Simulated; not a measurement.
# Hg: what changed settings do, part 2 of 2

Aim: change settings of a sound input for Hg at random, sound and unsound, see how each run ends, and step back from each failure until it runs.

DFT PBE, scalar-relativistic, plane waves, PAW for the reference; the trials change it, as their inputs show. The steps go on from the part before.

These settings were drawn at random to show what each does; none of the numbers is a converged property of the crystal.

The input of step 2, to which the differences refer:

```yaml
crystal:
  lattice:
    - [3.4618096384, 0.0, 0.0]
    - [-1.7309048192, 2.9980150899, 0.0]
    - [0.0, 0.0, 5.48754828]
  atoms:
    - { symbol: Hg, position: [0.66666667, 0.33333333, 0.75] }
    - { symbol: Hg, position: [0.33333333, 0.66666667, 0.25] }
basis:
  ecutwfc: 420
kpoints:
  mp_grid: { grid: [6, 6, 4] }
hamiltonian:
  xc: pbe
scf:
  occupations: { method: gaussian, width: 0.1 }
output:
  forces: true
  stress: true
  eigenvalues: true
```

**7. Trial 5**

Contents of input.yaml:

```yaml
crystal:
  lattice:
    - [3.4618096384, 0.0, 0.0]
    - [-1.7309048192, 2.9980150899, 0.0]
    - [0.0, 0.0, 5.48754828]
  atoms:
    - { symbol: Hg, position: [0.6666666667, 0.3333333333, 0.75] }
    - { symbol: Hg, position: [0.3333333333, 0.6666666667, 0.25] }
basis:
  ecutwfc: 420
kpoints:
  mp_grid: { grid: [3, 3, 2] }
hamiltonian:
  xc: pbe
scf:
  occupations: { method: gaussian, width: 0.014 }
output:
  forces: true
  stress: true
  eigenvalues: true
```

Run with:

```console
> dft run input.yaml --threads 1 --pin off --max-ram 1331MiB --backend cpu --events-out ev --progress --plain --runs-dir out
```

The program printed (excerpt; [...] marks lines left out):

```text
Warning: RAYON_NUM_THREADS=1 ignored (pool sized by the plan → 1); use --threads N
[...]
Pseudopotentials: kind: paw
Pseudopotential: Hg, paw, valence charge 20, recommended cutoff 420 eV (normal), Hg.paw
Functional definition: PBE
[...]
Crystal: 2 atoms, lattice volume = 56.953 Å³
Basis set: ecut = 420 eV, 1093 PW (Γ), exchange–correlation on 48×48×80 points (8 copies of the dense FFT grid, shifted against one another)
Bands: 24, of which v1, the nominal top of the filled ones, is band 20 counted from 1 (19 counted from 0)
Symmetry: 24 space group operations
Space group: P63/mmc (ITA 194), of the structure as read, at distance tolerance 3.8e-5 Å
k-points: 6 of 18
[...]
SCF iter   1: F=—  HF=-27626.774933 eV  |F-HF|=—  |Δ(HF+E_count)|=         —  Δρ=3.29e-3  dr2=2.65e-3  ethr=1.77e-3  ⟨swp⟩=5.2  Hψ=567  notcnv=0
[...]
SCF iter   6: F=-27626.776830 eV  HF=-27626.776830 eV  |F-HF|=3.40e-8  |Δ(HF+E_count)|=   8.43e-7  Δρ=7.05e-6  dr2=3.50e-8  ethr=2.50e-10  ⟨swp⟩=5.8  Hψ=606  notcnv=0
[...]
SCF converged after 6 iterations
Free energy (F): -27626.776830 eV
[...]
E sigma→0 (E₀):  -27626.776005 eV
Entropy (-TS):   -0.001649 eV (-0.824 meV/atom)
Fermi energy:    10.816095 eV
[...]
--- Forces (eV/Å), atoms counted from 1 ---
  atom   1  Hg     0.00000000     0.00000000     0.00000000
  atom   2  Hg     0.00000000    -0.00000000     0.00000000
[...]
--- Stress (GPa, compression-positive) ---
       -0.864309       0.000000       0.000000
       -0.000000      -0.864309       0.000000
        0.000000       0.000000       5.642234
  P = ⅓ Tr σ = 1.3045 GPa (13.045 kbar)
--- Band table (eV; the first three rows and the last of 6) ---
  k-point 0: bands = ["-102.9187", "-102.9183", "-51.3642", "-51.3642", "-51.3612", "-51.3612", "-51.3557", "-51.3393", "3.8145", "4.3737", "5.0010", "5.0010", "5.0179", "5.0978", "5.0978", "5.1943", "5.1943", "5.7079", "5.7079", "9.7882", "10.7399", "22.0327", "22.0327", "23.5057"]
[...]
```

It took 1.3 s on 1 thread of an x86-64 CPU, shared host; peak memory 0.29 GiB.

The run converges in 6 SCF iterations on 6 irreducible k-points: energy 55.0 meV per atom above the reference, pressure 1.30 GPa, no gap on the mesh.

**8. Trial 6**

Contents of input.yaml:

```yaml
crystal:
  lattice:
    - [3.4618096384, 0.0, 0.0]
    - [-1.7309048192, 2.9980150899, 0.0]
    - [0.0, 0.0, 5.48754828]
  atoms:
    - { symbol: Hg, position: [0.6666666667, 0.3333333333, 0.75] }
    - { symbol: Hg, position: [0.3333333333, 0.6666666667, 0.25] }
basis:
  ecutwfc: 420
kpoints:
  mp_grid: { kspacing: 0.61 }
  band_path: { path: [VBM, CBM], npoints: 5 }
hamiltonian:
  xc: pbe
scf:
  occupations: { method: cold, width: 0.01 }
  lower_state_search: standard
  max_iter: 30
  convergence: { dr2_threshold: "1e-10 eV" }
output:
  forces: true
  stress: true
  eigenvalues: true
```

Run with:

```console
> dft run input.yaml --threads 1 --pin off --max-ram 1331MiB --backend cpu --events-out ev --progress --plain --runs-dir out
```

The program printed (excerpt; [...] marks lines left out):

```text
Warning: RAYON_NUM_THREADS=1 ignored (pool sized by the plan → 1); use --threads N
[...]
Pseudopotentials: kind: paw
Pseudopotential: Hg, paw, valence charge 20, recommended cutoff 420 eV (normal), Hg.paw
Functional definition: PBE
[...]
Crystal: 2 atoms, lattice volume = 56.953 Å³
Basis set: ecut = 420 eV, 1093 PW (Γ), exchange–correlation on 48×48×80 points (8 copies of the dense FFT grid, shifted against one another)
Bands: 24, of which v1, the nominal top of the filled ones, is band 20 counted from 1 (19 counted from 0)
Symmetry: 24 space group operations
Space group: P63/mmc (ITA 194), of the structure as read, at distance tolerance 3.8e-5 Å
k-points: 8 of 32
[...]
SCF iter   1: F=—  HF=-27626.784241 eV  |F-HF|=—  |Δ(HF+E_count)|=         —  Δρ=2.35e-3  dr2=2.74e-3  ethr=1.77e-3  ⟨swp⟩=5.4  Hψ=750  notcnv=0
[...]
NSCF: frozen V_eff on 10 k-points
NSCF: frozen V_eff on 13 k-points
NSCF: frozen V_eff on 4 k-points
WARN: the band path's VBM lies 0.326 eV over its CBM: any gap on the run's own k-points comes from their sampling
NSCF: frozen V_eff on 6 k-points
SCF converged after 8 iterations
Stability not checked: this state was not tested for a lower state beside it, because cold or Methfessel-Paxton smearing, or corrected tetrahedra, fill the levels in a way that the test cannot read (fill_not_monotonic; see scf.lower_state_search)
Free energy (F): -27626.785278 eV
[...]
E sigma→0 (E₀):  -27626.785225 eV
Entropy (-TS):   -0.000160 eV (-0.080 meV/atom)
Fermi energy:    10.992828 eV
[...]
--- Forces (eV/Å), atoms counted from 1 ---
  atom   1  Hg     0.00000000    -0.00000000     0.00000000
  atom   2  Hg     0.00000000     0.00000000     0.00000000
[...]
--- Stress (GPa, compression-positive) ---
        0.625618      -0.000000       0.000000
       -0.000000       0.625618       0.000000
        0.000000       0.000000       2.772390
  P = ⅓ Tr σ = 1.3412 GPa (13.412 kbar)
--- Band table (eV; the first three rows and the last of 8) ---
[... band rows left out ...]
[...]
```

Run time: 15 s. Hardware: 1 thread of an x86-64 CPU, shared host; peak memory 0.3 GiB.

The run converges in 8 SCF iterations on 8 irreducible k-points: energy 50.4 meV per atom above the reference, pressure 1.34 GPa, no gap on the mesh.

**9. Trial 7**

Contents of input.yaml:

```yaml
crystal:
  lattice:
    - [3.4618096384, 0.0, 0.0]
    - [-1.7309048192, 2.9980150899, 0.0]
    - [0.0, 0.0, 5.48754828]
  atoms:
    - { symbol: Hg, position: [0.6666666667, 0.3333333333, 0.75] }
    - { symbol: Hg, position: [0.3333333333, 0.6666666667, 0.25] }
basis:
  ecutwfc: "30 Ry"
kpoints:
  mp_grid: { grid: [3, 3, 2] }
  band_path: { path: [[0, 0, 0], [0.5, 0, 0], [0.5, 0.5, 0.5]], npoints: 4 }
hamiltonian:
  xc: pbe
scf:
  occupations: { method: gaussian, width: 0.1 }
  n_extra_bands: 0
  max_iter: 78
output:
  forces: true
  stress: true
  eigenvalues: true
```

Run with:

```console
> dft run input.yaml --threads 1 --pin off --max-ram 1331MiB --backend cpu --events-out ev --progress --plain --runs-dir out
```

The program printed:

```text
Error: inconsistent input (scf.n_extra_bands, scf.occupations.method): n_bands = 20 leaves no empty band above the 20 bands per channel that the deck's 40 electrons occupy, and the occupations search for the Fermi level (a smearing at a finite width, or tetrahedra): a level found among occupied bands alone can fill a metal as an insulator; raise scf.n_extra_bands until at least 21 bands are solved (omitted, it auto-derives to 24) (see scf.n_extra_bands in the input reference)
```

It took 0.15 s on 1 thread, shared host; peak memory 0.08 GiB.

The program refuses the input.

**10. Trial 7, with the band count set back**

Changes to input.yaml since step 9:

```diff
@@ -17,3 +17,2 @@
   occupations: { method: gaussian, width: 0.1 }
-  n_extra_bands: 0
   max_iter: 78
```

Run with:

```console
> dft run input.yaml --threads 1 --pin off --max-ram 1331MiB --backend cpu --events-out ev --progress --plain --runs-dir out
```

The program printed (excerpt; [...] marks lines left out):

```text
Warning: basis.ecutwfc = 408.17079368981996 eV is below the records' recommended 420 eV, and the density's cutoff is lower with it unless basis.ecutrho_ratio is high enough to keep the records' density cutoff: compare with a run at a higher cutoff
Warning: RAYON_NUM_THREADS=1 ignored (pool sized by the plan → 1); use --threads N
[...]
Pseudopotentials: kind: paw
Pseudopotential: Hg, paw, valence charge 20, recommended cutoff 420 eV (normal), Hg.paw
Functional definition: PBE
[...]
Crystal: 2 atoms, lattice volume = 56.953 Å³
Basis set: ecut = 408.17079368981996 eV, 1087 PW (Γ), exchange–correlation on 48×48×80 points (8 copies of the dense FFT grid, shifted against one another)
Bands: 24, of which v1, the nominal top of the filled ones, is band 20 counted from 1 (19 counted from 0)
Symmetry: 24 space group operations
Space group: P63/mmc (ITA 194), of the structure as read, at distance tolerance 3.8e-5 Å
k-points: 6 of 18
[...]
SCF iter   1: F=—  HF=-27626.784285 eV  |F-HF|=—  |Δ(HF+E_count)|=         —  Δρ=3.38e-3  dr2=2.76e-3  ethr=1.77e-3  ⟨swp⟩=5.0  Hψ=539  notcnv=0
[...]
SCF iter   6: F=-27626.786254 eV  HF=-27626.786254 eV  |F-HF|=3.46e-8  |Δ(HF+E_count)|=   8.98e-7  Δρ=7.35e-6  dr2=3.78e-8  ethr=2.50e-10  ⟨swp⟩=5.8  Hψ=613  notcnv=0
[...]
NSCF: frozen V_eff on 9 k-points
SCF converged after 6 iterations
Free energy (F): -27626.786254 eV
[...]
E sigma→0 (E₀):  -27626.780219 eV
Entropy (-TS):   -0.012071 eV (-6.035 meV/atom)
Fermi energy:    10.876737 eV
[...]
--- Forces (eV/Å), atoms counted from 1 ---
  atom   1  Hg     0.00000000     0.00000000     0.00000000
  atom   2  Hg    -0.00000000    -0.00000000     0.00000000
[...]
--- Stress (GPa, compression-positive) ---
       -0.817390       0.000000       0.000000
        0.000000      -0.817390       0.000000
        0.000000       0.000000       5.704379
  P = ⅓ Tr σ = 1.3565 GPa (13.565 kbar)
--- Band table (eV; the first three rows and the last of 6) ---
  k-point 0: bands = ["-102.9158", "-102.9154", "-51.3618", "-51.3618", "-51.3588", "-51.3588", "-51.3537", "-51.3373", "3.8150", "4.3748", "5.0026", "5.0026", "5.0191", "5.0994", "5.0994", "5.1955", "5.1955", "5.7091", "5.7091", "9.7886", "10.7404", "22.0332", "22.0332", "23.5065"]
[...]
```

Wall time 2.2 s (1 thread of an x86-64 CPU, shared host); peak memory 0.29 GiB.

The run converges in 6 SCF iterations on 6 irreducible k-points: energy 52.9 meV per atom above the reference, pressure 1.36 GPa, no gap on the mesh. It warns that the cutoff lies under the recommended one.

**11. The trials side by side**

This closing draws on all 2 parts.

| trial | keys drawn | first outcome | set back | last run, energy against the reference (per atom) | its CPU time |
| --- | --- | --- | --- | --- | --- |
| 1 | the k-points | converged | none | -10.3 meV | 3.1 s |
| 2 | the spin settings, the functional | converged | none | n/a | 16 s |
| 3 | the structure, the charge, the dispersion correction | converged | none | n/a | 2.9 s |
| 4 | the charge, the occupations, the functional | converged | none | n/a | 3.4 s |
| 5 | the k-points, the occupations | converged | none | 55.0 meV | 1.3 s |
| 6 | the SCF limits, the k-points, the occupations, the search for lower states, the task | converged | none | 50.4 meV | 14 s |
| 7 | the band count, the wavefunction cutoff, the k-points, the task | refused | the band count | 52.9 meV | 2 s |

Of the 7 drawn inputs in this table 6 converged at once. Energies (at zero smearing) are compared only where functional, U, dispersion, potentials, charge, fields and number of atoms are the reference's. These settings were drawn at random to show what each does; none of the numbers is a converged property of the crystal.
